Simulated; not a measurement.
**C2H6ClFSi: one molecule under many settings**

Aim: run C2H6ClFSi under a spread of inputs, and see what each costs and gives.

The runs use an electronic-structure code, Gaussian basis; the settings change from run to run.

## (1) The geometry

The geometry comes from an earlier relaxation with PBE0-D4 in a triple-zeta def2 set; it is a stationary point, not always the lowest conformer.

SMILES `C[Si](C)(F)Cl`, 11 atoms, charge 0, spin multiplicity 1.

Atoms are counted from 1 here; the program's logs count them from 0.

Bond lengths: C1–Si2 1.847 Å, C1–H6 1.092 Å, C1–H7 1.092 Å, C1–H8 1.093 Å, Si2–C3 1.847 Å, Si2–F4 1.598 Å, Si2–Cl5 2.056 Å, C3–H9 1.092 Å, C3–H10 1.092 Å, C3–H11 1.093 Å. Angles: Si2–C1–H6 110.6°, Si2–C1–H7 110.6°, Si2–C1–H8 110.5°, H6–C1–H7 108.2°, H6–C1–H8 108.4°, H7–C1–H8 108.4°, C1–Si2–C3 115.1°, C1–Si2–F4 108.4°, C1–Si2–Cl5 109.0°, C3–Si2–F4 108.4°, C3–Si2–Cl5 109.0°, F4–Si2–Cl5 106.5°, Si2–C3–H9 110.6°, Si2–C3–H10 110.6°, Si2–C3–H11 110.5°, H9–C3–H10 108.2°, H9–C3–H11 108.4°, H10–C3–H11 108.4°.

## (2) B2GP-PLYP/STO-3G

Set apart from the defaults: atoms shaken by 0.15 Å, a grid of angular degree 47.

Contents of in.yaml:

```yaml
crystal:
  periodic: [false, false, false]
  atoms:
    - {symbol: C, position_ang: [-1.469409, 0.171709, 0.615555]}
    - {symbol: Si, position_ang: [0.188303, 0.403329, -0.260688]}
    - {symbol: C, position_ang: [1.225140, -0.456697, 0.290018]}
    - {symbol: F, position_ang: [-0.004836, 0.220492, -1.967481]}
    - {symbol: Cl, position_ang: [0.641755, 2.152167, -0.418743]}
    - {symbol: H, position_ang: [-1.141370, 0.626355, 1.290082]}
    - {symbol: H, position_ang: [-1.899142, 0.673496, -0.143240]}
    - {symbol: H, position_ang: [-2.068397, -0.956573, 0.167560]}
    - {symbol: H, position_ang: [1.275770, -0.493711, 1.518243]}
    - {symbol: H, position_ang: [2.402245, -0.825939, -0.189518]}
    - {symbol: H, position_ang: [1.007216, -1.831752, 0.398555]}
basis:
  gaussian: {orbitals: STO-3G, final_grid: {core_spheres: 20, valence_spheres: 16, degree: 47}}
hamiltonian: {xc: {name: B2GP-PLYP}}
```

The run is started by

```sh
> dft run in.yaml --threads 4 --pin off --events-out ev --progress --plain --max-ram 10444MiB
```

Output:

```text
Functional definition: B2GP-PLYP
  name "B2GP-PLYP"
  cite "Karton, Tarnopolsky, Lamère, Schatz & Martin, J. Phys. Chem. A 112, 12868 (2008) doi:10.1021/jp801805p"
  cite "Becke, Phys. Rev. A 38, 3098 (1988) doi:10.1103/PhysRevA.38.3098"
  cite "Lee, Yang & Parr, Phys. Rev. B 37, 785 (1988) doi:10.1103/PhysRevB.37.785"
  parameter a = 0.65
  parameter c = 0.36
  exchange = (1 - a)*b88_x + a*exact_x
  correlation = (1 - c)*lyp_c + c*(mp2_os + mp2_ss)
491 factors; integrals over basis functions are off by at most 3.8e-5 eV
mean field evaluation 1: about -24961.9670 eV, gradient 2.6e1 eV
mean field evaluation 2: about -24961.9975 eV, gradient 2.6e1 eV
mean field evaluation 4: about -24964.8296 eV, gradient 2.3e0 eV
mean field evaluation 8: about -24964.8466 eV, gradient 1.7e-2 eV
mean field -24964.84665219 eV, -917.4411926871 hartree, gradient 3.8e-6 eV, S^2 0.000000; 0 other end points of the search recorded, 0 dependent functions left out
13 core orbitals not correlated: weight in the atoms' cores, before any rotation towards them, 0.999 or more for the frozen orbitals, at most 0.000 for the correlated occupied ones
reference -24964.84674729 eV, -917.4411961821 hartree; 16, 16 occupied and 10, 10 virtual orbitals, 491 factors
second order -6.23006210 eV of doubles, -0.00000000 eV of singles
Total energy: -24967.08956965 eV, -917.5236183835 hartree
```

Wall time 1 s (4 threads of Arm Neoverse V2, shared host).

## (3) PBE/def2-mTZVP

Options: atoms shaken by 0.15 Å, finite nuclei, D3(BJ) with three-body dispersion, high accuracy, the search for lower states set to off.

Contents of in.yaml:

```yaml
crystal:
  periodic: [false, false, false]
  atoms:
    - {symbol: C, position_ang: [-1.643713, 0.332743, 0.430792]}
    - {symbol: Si, position_ang: [-0.046328, 0.604079, -0.190731]}
    - {symbol: C, position_ang: [1.466262, -0.852950, 0.167996]}
    - {symbol: F, position_ang: [0.252530, -0.021911, -2.206399]}
    - {symbol: Cl, position_ang: [0.964336, 1.986889, -0.301501]}
    - {symbol: H, position_ang: [-1.298953, 0.744672, 1.362277]}
    - {symbol: H, position_ang: [-2.257971, 0.816395, -0.405598]}
    - {symbol: H, position_ang: [-1.962822, -0.959085, 0.262642]}
    - {symbol: H, position_ang: [1.365096, -0.369276, 1.207308]}
    - {symbol: H, position_ang: [2.166234, -0.759426, -0.420526]}
    - {symbol: H, position_ang: [0.978894, -1.799221, 0.490364]}
basis:
  gaussian: {orbitals: def2-mTZVP, nuclear_model: gaussian}
hamiltonian: {xc: {name: PBE}, dispersion: d3bjatm}
accuracy: high
scf: {lower_state_search: off}
```

Same command.

Output (excerpt; [...] marks lines left out):

```text
Functional definition: PBE
  name "PBE"
  cite "Perdew, Burke & Ernzerhof, Phys. Rev. Lett. 77, 3865 (1996) doi:10.1103/PhysRevLett.77.3865"
  parent pbe
[...]
2432 factors; integrals over basis functions are off by at most 6.7e-9 eV
[...]
mean field -25272.40829818 eV, -928.7438747046 hartree, gradient 8.5e-8 eV, S^2 0.000000; 0 other end points of the search recorded, 0 dependent functions left out
reference -25272.40830210 eV, -928.7438748487 hartree; 29, 29 occupied and 90, 90 virtual orbitals, 2432 factors
Total energy: -25272.66729772 eV, -928.7533927619 hartree
Checks for a lower state left out: stability, starts, cluster_reference, orbital_swaps, neighbouring_geometries, increment
```

Wall time 2.2 s (4 threads of Arm Neoverse V2, shared host).

## (4) revPBE0/def2-TZVPD

This run has charge -1, multiplicity 2, atoms shaken by 0.03 Å, D3(BJ) with three-body dispersion, the search for lower states set to light.

Contents of in.yaml:

```yaml
crystal:
  periodic: [false, false, false]
  atoms:
    - {symbol: C, position_ang: [-1.537738, 0.270105, 0.260235]}
    - {symbol: Si, position_ang: [0.077074, 0.284073, -0.528033]}
    - {symbol: C, position_ang: [1.339252, -0.750944, 0.322014]}
    - {symbol: F, position_ang: [-0.057965, -0.054300, -2.064253]}
    - {symbol: Cl, position_ang: [0.822454, 2.283111, -0.557155]}
    - {symbol: H, position_ang: [-1.481431, 0.623353, 1.322496]}
    - {symbol: H, position_ang: [-2.244704, 0.937064, -0.237673]}
    - {symbol: H, position_ang: [-1.974113, -0.720550, 0.191600]}
    - {symbol: H, position_ang: [1.588704, -0.489523, 1.242211]}
    - {symbol: H, position_ang: [2.349090, -0.646500, -0.236382]}
    - {symbol: H, position_ang: [1.139127, -1.758850, 0.223259]}
basis:
  gaussian: {orbitals: def2-TZVPD}
total_charge: -1
magnetization: {spin_polarized: true, initial_magnetization: 1}
hamiltonian: {xc: {name: revPBE0}, dispersion: d3bjatm}
scf: {lower_state_search: light}
output: {forces: true}
```

Same command.

Output (excerpt; [...] marks lines left out):

```text
Functional definition: revPBE0
  name "revPBE0"
  cite "Zhang & Yang, Phys. Rev. Lett. 80, 890 (1998) doi:10.1103/PhysRevLett.80.890"
  cite "Adamo & Barone, J. Chem. Phys. 110, 6158 (1999) doi:10.1063/1.478522"
  cite "Perdew, Burke & Ernzerhof, Phys. Rev. Lett. 77, 3865 (1996) doi:10.1103/PhysRevLett.77.3865"
[...]
1455 factors; their error is unknown
[...]
mean field -25288.89263367 eV, -929.3496628604 hartree, gradient 2.3e-5 eV, S^2 0.750088; 9 other end points of the search recorded, 0 dependent functions left out
[...]
reference -25288.89267995 eV, -929.3496645611 hartree; 30, 29 occupied and 227, 228 virtual orbitals, 1455 factors
Total energy: -25289.42917267 eV, -929.3693803047 hartree
Atom 0 at    -1.537738     0.270105     0.260235 Å, force    -1.070831     0.748141     0.971021 eV/Å
Atom 1 at     0.077074     0.284073    -0.528033 Å, force     1.219751     1.327395     0.525472 eV/Å
Atom 2 at     1.339252    -0.750944     0.322014 Å, force     1.717314     0.894302    -5.272346 eV/Å
Atom 3 at    -0.057965    -0.054300    -2.064253 Å, force    -0.026055    -0.471069    -0.836328 eV/Å
Atom 4 at     0.822454     2.283111    -0.557155 Å, force    -0.275633    -0.672632     0.124133 eV/Å
Atom 5 at    -1.481431     0.623353     1.322496 Å, force     0.032745    -0.462221    -0.633339 eV/Å
Atom 6 at    -2.244704     0.937064    -0.237673 Å, force     0.020934     0.192726    -0.170095 eV/Å
Atom 7 at    -1.974113    -0.720550     0.191600 Å, force    -0.033853    -0.477392     0.243528 eV/Å
Atom 8 at     1.588704    -0.489523     1.242211 Å, force     0.631754     1.227379     4.549007 eV/Å
Atom 9 at     2.349090    -0.646500    -0.236382 Å, force    -1.399019     0.079285     0.438781 eV/Å
Atom 10 at     1.139127    -1.758850     0.223259 Å, force    -0.817107    -2.385914     0.060166 eV/Å
Dipole moment:    -0.150846    -0.414180    -0.180837 e Å
```

It took 18 s on 4 threads of Arm Neoverse V2, shared host; peak memory 1.1 GiB.

Largest force 5.617 eV/Å, ⟨S²⟩ 0.750.

## (5) revPBE/aug-pcseg-2

Set apart from the defaults: atoms shaken by 0.03 Å, finite nuclei, D4 dispersion, high accuracy.

Contents of in.yaml:

```yaml
crystal:
  periodic: [false, false, false]
  atoms:
    - {symbol: C, position_ang: [-1.490912, 0.344074, 0.258836]}
    - {symbol: Si, position_ang: [0.117931, 0.380709, -0.556477]}
    - {symbol: C, position_ang: [1.389029, -0.788219, 0.213394]}
    - {symbol: F, position_ang: [0.012618, -0.048884, -2.045688]}
    - {symbol: Cl, position_ang: [0.798142, 2.283137, -0.526499]}
    - {symbol: H, position_ang: [-1.451614, 0.533524, 1.331586]}
    - {symbol: H, position_ang: [-2.222180, 0.977713, -0.225811]}
    - {symbol: H, position_ang: [-1.921077, -0.741093, 0.221355]}
    - {symbol: H, position_ang: [1.524046, -0.468646, 1.317504]}
    - {symbol: H, position_ang: [2.352771, -0.620812, -0.261049]}
    - {symbol: H, position_ang: [1.026910, -1.763903, 0.257102]}
basis:
  gaussian: {orbitals: aug-pcseg-2, nuclear_model: gaussian}
hamiltonian: {xc: {name: revPBE}, dispersion: d4}
accuracy: high
output: {forces: true}
```

Launched as before.

Output (excerpt; [...] marks lines left out):

```text
Functional definition: revPBE
  name "revPBE"
  cite "Zhang & Yang, Phys. Rev. Lett. 80, 890 (1998) doi:10.1103/PhysRevLett.80.890"
  cite "Perdew, Burke & Ernzerhof, Phys. Rev. Lett. 77, 3865 (1996) doi:10.1103/PhysRevLett.77.3865"
[...]
5731 factors; integrals over basis functions are off by at most 4.0e-9 eV
[...]
mean field -25290.42890369 eV, -929.4061197424 hartree, gradient 2.7e-8 eV, S^2 0.000000; 0 other end points of the search recorded, 0 dependent functions left out
[...]
reference -25290.42891495 eV, -929.4061201561 hartree; 29, 29 occupied and 347, 347 virtual orbitals, 5731 factors
Total energy: -25291.17813681 eV, -929.4336535517 hartree
Atom 0 at    -1.490912     0.344074     0.258836 Å, force    -1.558756    -2.369564     0.457968 eV/Å
Atom 1 at     0.117931     0.380709    -0.556477 Å, force     1.283088    -0.674803     2.033225 eV/Å
Atom 2 at     1.389029    -0.788219     0.213394 Å, force     0.097449     3.141505     1.912772 eV/Å
Atom 3 at     0.012618    -0.048884    -2.045688 Å, force    -0.407004    -0.574578    -2.453062 eV/Å
Atom 4 at     0.798142     2.283137    -0.526499 Å, force     0.441665     1.031477     0.005404 eV/Å
Atom 5 at    -1.451614     0.533524     1.331586 Å, force     0.117142     0.417874     0.192368 eV/Å
Atom 6 at    -2.222180     0.977713    -0.225811 Å, force    -0.361392     0.402620    -0.088121 eV/Å
Atom 7 at    -1.921077    -0.741093     0.221355 Å, force     0.617321     1.449931    -0.179110 eV/Å
Atom 8 at     1.524046    -0.468646     1.317504 Å, force    -0.131286    -0.317967    -1.343330 eV/Å
Atom 9 at     2.352771    -0.620812    -0.261049 Å, force     0.278092    -0.437204    -0.235849 eV/Å
Atom 10 at     1.026910    -1.763903     0.257102 Å, force    -0.376318    -2.069291    -0.302266 eV/Å
Dipole moment:    -0.161247    -0.246688     0.321608 e Å
```

Run time: 45 s. Hardware: 4 threads of Arm Neoverse V2, shared host; peak memory 4.8 GiB.

Largest force 3.679 eV/Å, dipole 2.10 D.

## (6) revPBE0/cc-pVTZ

Options: unrestricted orbitals, relativity set to scalar.

Contents of in.yaml:

```yaml
crystal:
  periodic: [false, false, false]
  atoms:
    - {symbol: C, position_ang: [-1.542887, 0.284103, 0.276294]}
    - {symbol: Si, position_ang: [0.123270, 0.337629, -0.519583]}
    - {symbol: C, position_ang: [1.396771, -0.752666, 0.256186]}
    - {symbol: F, position_ang: [-0.035570, -0.082963, -2.053337]}
    - {symbol: Cl, position_ang: [0.807111, 2.276389, -0.514495]}
    - {symbol: H, position_ang: [-1.481749, 0.601645, 1.319629]}
    - {symbol: H, position_ang: [-2.237483, 0.947615, -0.242759]}
    - {symbol: H, position_ang: [-1.947636, -0.730923, 0.247269]}
    - {symbol: H, position_ang: [1.561571, -0.471028, 1.298606]}
    - {symbol: H, position_ang: [2.347350, -0.669973, -0.274560]}
    - {symbol: H, position_ang: [1.074551, -1.796830, 0.227248]}
basis:
  gaussian: {orbitals: cc-pVTZ}
magnetization: {spin_polarized: true, initial_magnetization: 0}
hamiltonian: {xc: {name: revPBE0}, pseudopotentials: {relativity: scalar}}
output: {forces: true}
```

Launched as before.

Output (excerpt; [...] marks lines left out):

```text
Functional definition: revPBE0
  name "revPBE0"
  cite "Zhang & Yang, Phys. Rev. Lett. 80, 890 (1998) doi:10.1103/PhysRevLett.80.890"
  cite "Adamo & Barone, J. Chem. Phys. 110, 6158 (1999) doi:10.1063/1.478522"
  cite "Perdew, Burke & Ernzerhof, Phys. Rev. Lett. 77, 3865 (1996) doi:10.1103/PhysRevLett.77.3865"
[...]
1435 factors; their error is unknown
[...]
mean field -25341.79615805 eV, -931.2938315219 hartree, gradient 5.5e-5 eV, S^2 0.000000; 0 other end points of the search recorded, 0 dependent functions left out
[...]
reference -25341.79619401 eV, -931.2938328436 hartree; 29, 29 occupied and 213, 213 virtual orbitals, 1435 factors
Total energy: -25341.79619401 eV, -931.2938328436 hartree
Relativity: scalar
Atom 0 at    -1.542887     0.284103     0.276294 Å, force    -0.209742     0.002105     0.103456 eV/Å
Atom 1 at     0.123270     0.337629    -0.519583 Å, force     0.002601     0.002824     0.228463 eV/Å
Atom 2 at     1.396771    -0.752666     0.256186 Å, force     0.165883    -0.130409     0.100895 eV/Å
Atom 3 at    -0.035570    -0.082963    -2.053337 Å, force    -0.045741    -0.120877    -0.452169 eV/Å
Atom 4 at     0.807111     2.276389    -0.514495 Å, force     0.098736     0.280098    -0.004767 eV/Å
Atom 5 at    -1.481749     0.601645     1.319629 Å, force    -0.020299    -0.007062    -0.006440 eV/Å
Atom 6 at    -2.237483     0.947615    -0.242759 Å, force    -0.004259    -0.011294     0.013022 eV/Å
Atom 7 at    -1.947636    -0.730923     0.247269 Å, force    -0.007677     0.010802     0.005672 eV/Å
Atom 8 at     1.561571    -0.471028     1.298606 Å, force     0.011243    -0.018266    -0.006647 eV/Å
Atom 9 at     2.347350    -0.669973    -0.274560 Å, force    -0.003609    -0.011482     0.013045 eV/Å
Atom 10 at     1.074551    -1.796830     0.227248 Å, force     0.012863     0.003561     0.005470 eV/Å
Dipole moment:    -0.106768    -0.310035     0.377603 e Å
```

Run time: 6 s. Hardware: 4 threads of Arm Neoverse V2, shared host; peak memory 0.87 GiB.

Largest force 0.470 eV/Å, dipole 2.40 D, ⟨S²⟩ 0.000.

(Continued in part 2 of 2.)
